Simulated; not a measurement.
# GeF2: properties of a relaxed candidate

Aim: for this structure of GeF2, see whether it has a gap, which orbitals make up the states near it and how charge is shared, tighten the relaxation and compute its phonons.

Method: DFT PBE+D3(BJ), scalar-relativistic, plane waves, PAW.

1 further run of the same task is left out (it didn't finish).

## 1. The starting structure

Symmetry: C2, No. 5, monoclinic system. Conventional cell: a = 6.877 Å, b = 4.224 Å, c = 43.424 Å, α = 90.00°, β = 90.00°, γ = 90.00°. Ge (site symmetry 1) has 2 F at 1.86 to 1.87 Å as nearest neighbours. F (site symmetry 1) has 1 Ge at 1.87 Å as nearest neighbours. Around F (site symmetry 1) lie 1 Ge at 1.86 Å.

As a file:

```
CELL_PARAMETERS angstrom
4.03392 0.10917 0.00000
-1.92105 3.54880 0.00000
0.00000 0.00000 43.42374
ATOMIC_POSITIONS crystal
Ge 0.93919 0.65510 0.23584
Ge 0.32176 0.27253 0.31685
F 0.11013 0.10946 0.25662
F 0.39663 0.81369 0.21664
F 0.48035 0.72996 0.33605
F 0.77613 0.44346 0.29607
```

It is the end of an earlier relaxation with the same method, from a generated guess; it needn't be the stable form of this composition. At a tolerance of 0.02 Å it has layer group c211 (No. 10); it has 2.42 Å²/atom, an uncorrected energy of -1.96 eV/atom over the elements.

It is a sheet, periodic along a and b, with vacuum along c; volumes and pressures of the box carry no meaning, and space groups named for it are those of the box.

## 2. Static run: bands, density of states and charges

input.yaml reads:

```yaml
crystal:
  lattice:
    - [4.0339162033, 0.1091652275, 0.0]
    - [-1.9210545551, 3.5487950601, 0.0]
    - [0.0, 0.0, 43.42374208]
  atoms:
    - { symbol: Ge, position: [0.9391930822, 0.6550966546, 0.2358405602] }
    - { symbol: Ge, position: [0.3217633212, 0.2725264156, 0.3168524794] }
    - { symbol: F, position: [1.11012565, 0.1094596951, 0.2566199527] }
    - { symbol: F, position: [0.3966254131, 0.8136855051, 0.2166407461] }
    - { symbol: F, position: [0.4803521718, 0.7299587464, 0.3360522935] }
    - { symbol: F, position: [0.7761263617, 0.4434589833, 0.2960730869] }
  periodic: [true, true, false]
basis:
  ecutwfc: 420
kpoints:
  mp_grid: { grid: [6, 6, 1] }
  band_path:
    path: [[0.0, 0.0, 0.0], [0.34433193, 0.34433193, 0.0]]
    npoints: 14
hamiltonian:
  xc: pbe
  dispersion: d3bj
scf:
  occupations: { method: gaussian, width: 0.02 }
  n_extra_bands: 15
output:
  forces: true
  stress: true
  eigenvalues: true
  populations: true
  dos: { projected: true, de: 0.02, nscf_kmesh: { grid: [9, 9, 1] } }
  bader: true
  write_density: true
  write_potential: true
  elf: true
  volumetric_format: npy
```

Run with:

```sh
$ dft run input.yaml --threads 1 --pin off --max-ram 2560MiB --backend cpu --events-out ev --progress --plain --runs-dir out
```

The log of the run, cut to the lines that bear on the results:

```text
Warning: RAYON_NUM_THREADS=1 ignored (pool sized by the plan → 1); use --threads N
scf.n_extra_bands = 15 over 28 filled bands (N_el = 56.0): the run solves 43 bands
[...]
Pseudopotentials: kind: paw
Pseudopotential: Ge, paw, valence charge 14, recommended cutoff 420 eV (normal), Ge.paw
Pseudopotential: F, paw, valence charge 7, recommended cutoff 420 eV (normal), F.paw
Functional definition: PBE
[...]
Crystal: 6 atoms, lattice volume = 630.741 Å³
Basis set: ecut = 420 eV, 12301 PW (Γ), exchange–correlation on 54×54×600 points (8 copies of the dense FFT grid, shifted against one another)
Bands: 43, of which v1, the nominal top of the filled ones, is band 28 counted from 1 (27 counted from 0)
Symmetry: 2 space group operations
Space group: C2 (ITA 5), of the structure as read, at distance tolerance 8.6e-5 Å
k-points: 13 of 36 (time reversal used)
[...]
WARN: The output density's exchange-correlation potential varies sharply where the density is thin. Do not read a vacuum level from v_tot or v_xc, or from such a field of the output density. On a cell that repeats whose density bears no net charge and no dipole along the vacuum's axis use [...]
        0.003456      -0.005973       0.000000
       -0.005973      -0.003435      -0.000000
        0.000000       0.000000       0.000000
  P = ½ c Tr σ = 0.0000 N/m
--- Band table (eV; the first three rows and the last of 13) ---
[...]
  ° read free of the cell's end (the report's vacuum.weakly_bound_levels)
  °? not known for the slab's own: over its row's bound_up_to_ev there, or no deeper under its free states than its continued_xc_part_ev in size
--- Löwdin populations: 6 sites ---
  site symbol       q [e]
     0     Ge     12.9661
     1     Ge     12.9661
     2      F      7.4655
     3      F      7.4786
     4      F      7.4786
     5      F      7.4655
  spilling = 0.003209 (of n_electrons = 56.000000)
--- Bader charges: 6 sites ---
  site symbol  charge [e]  shift [e]
     0     Ge      1.4902     0.0050
     1     Ge      1.4902     0.0050
     2      F     -0.7468     0.0024
     3      F     -0.7433     0.0027
     4      F     -0.7433     0.0027
     5      F     -0.7468     0.0024
  estimated error of the sums over rays = 3.3e-4 e
```

Run time: 1.7 min. Hardware: 1 thread of Intel Xeon 6975P-C (Granite Rapids), shared host; peak memory 0.98 GiB.

By site:

| atom | Löwdin electrons | Bader charge (e) | Bader volume (Å³) |
| --- | --- | --- | --- |
| Ge1 | 12.97 | +1.49 | 19.6 |
| Ge2 | 12.97 | +1.49 | 19.6 |
| F3 | 7.47 | -0.75 | 16.0 |
| F4 | 7.48 | -0.74 | 18.1 |
| F5 | 7.48 | -0.74 | 18.1 |
| F6 | 7.47 | -0.75 | 16.0 |

The Löwdin counts miss 0.18 of the 56 electrons, which the atomic orbitals do not span, so they are no charges.

bands.tsv at the labelled points (eV, zero at the valence-band top; the bands nearest the gap):

```tsv
point	band 25	band 26	band 27	band 28	band 29	band 30	band 31	band 32
Γ	-2.19	-2.07	-1.71	-0.82	3.80	4.03	6.57	6.68
C	-2.09	-1.88	-0.03	-0.03	4.53	5.12	6.07	6.40
```

Highest filled and lowest empty level along the path:

```
distance (1/Å)  highest filled (eV)  lowest empty (eV)
          0.00                -0.82               3.80
          0.29                -0.63               3.91
          0.59                -0.21               4.18
          0.88                 0.00               4.45
```

Counts of states by energy window (eV from the valence-band top), total and by projection:

```
from  to  total  Ge 4s  Ge 4p  F 2p
  -7  -6   3.35   1.49   0.03  1.66
  -6  -5   0.11   0.05   0.00  0.06
  -5  -4   1.96   0.01   0.28  1.64
  -4  -3   7.10   0.14   0.74  6.12
  -3  -2   9.27   0.05   0.21  8.94
  -2  -1   2.05   0.13   0.05  1.86
  -1   0   3.49   1.38   0.42  1.64
   0   1   0.13   0.05   0.01  0.06
   1   2   0.00   0.00   0.00  0.00
   2   3   0.00   0.00   0.00  0.00
   3   4   0.33   0.00   0.28  0.03
   4   5   3.25   0.01   2.79  0.33
   5   6   1.61   0.02   1.27  0.18
   6   7   2.91   0.05   2.11  0.33
   7   8   5.02   0.13   2.47  0.48
   8   9   4.40   0.03   0.47  0.10
```

Below -7 eV lie 29 or so more states.

The maps below are laid out on this run's own conventional cell (a, b, c = 6.877, 4.224, 43.424 Å).

Density in a lattice plane of the grid's cell (edges 6.88 and 43.42 Å, at 0.105 of the third edge), which holds F.

Ten even steps from ' ' (0.00 e/Å³) to '@' (11.32 e/Å³):
```
            
            
            
            
            
            
            
            
            
            
            
            
    ..      
        @@  
##          
            
            
            
            
            
```
Columns run along the first of these edges and rows up along the second, over one cell in 6 and 20 even steps from the bottom left corner. Atoms in the plane (fractional): F at (0.00, 0.26), F at (0.29, 0.22), F at (0.38, 0.34), F at (0.67, 0.30).

ELF in the same plane.

Values, 12 rows by 6 columns:
```
0.00 0.00 0.00 0.00 0.00 0.00
0.00 0.00 0.00 0.00 0.00 0.00
0.00 0.00 0.00 0.00 0.00 0.00
0.00 0.00 0.00 0.00 0.00 0.00
0.00 0.00 0.00 0.00 0.00 0.00
0.00 0.00 0.00 0.00 0.00 0.00
0.00 0.00 0.00 0.00 0.00 0.00
0.74 0.13 0.73 0.59 0.04 0.09
0.66 0.15 0.07 0.44 0.65 0.11
0.00 0.01 0.02 0.00 0.00 0.00
0.00 0.00 0.00 0.00 0.00 0.00
0.00 0.00 0.00 0.00 0.00 0.00
```
Columns run along the first of these edges and rows up along the second, over one cell in 6 and 12 even steps from the bottom left corner. Atoms in the plane (fractional): F at (0.00, 0.26), F at (0.29, 0.22), F at (0.38, 0.34), F at (0.67, 0.30).

Both are smooth fields of the valence electrons: close to the nuclei they are not physical.

The highest ELF values outside the cores: 0.84 beside Ge, off the lines to its neighbours, 1.3 Å from Ge; 0.83 in the shell around F, 0.5 Å from F; 0.83 beside F, off the lines to its neighbours, 0.6 Å from F.

(Continued in part 2 of 3.)
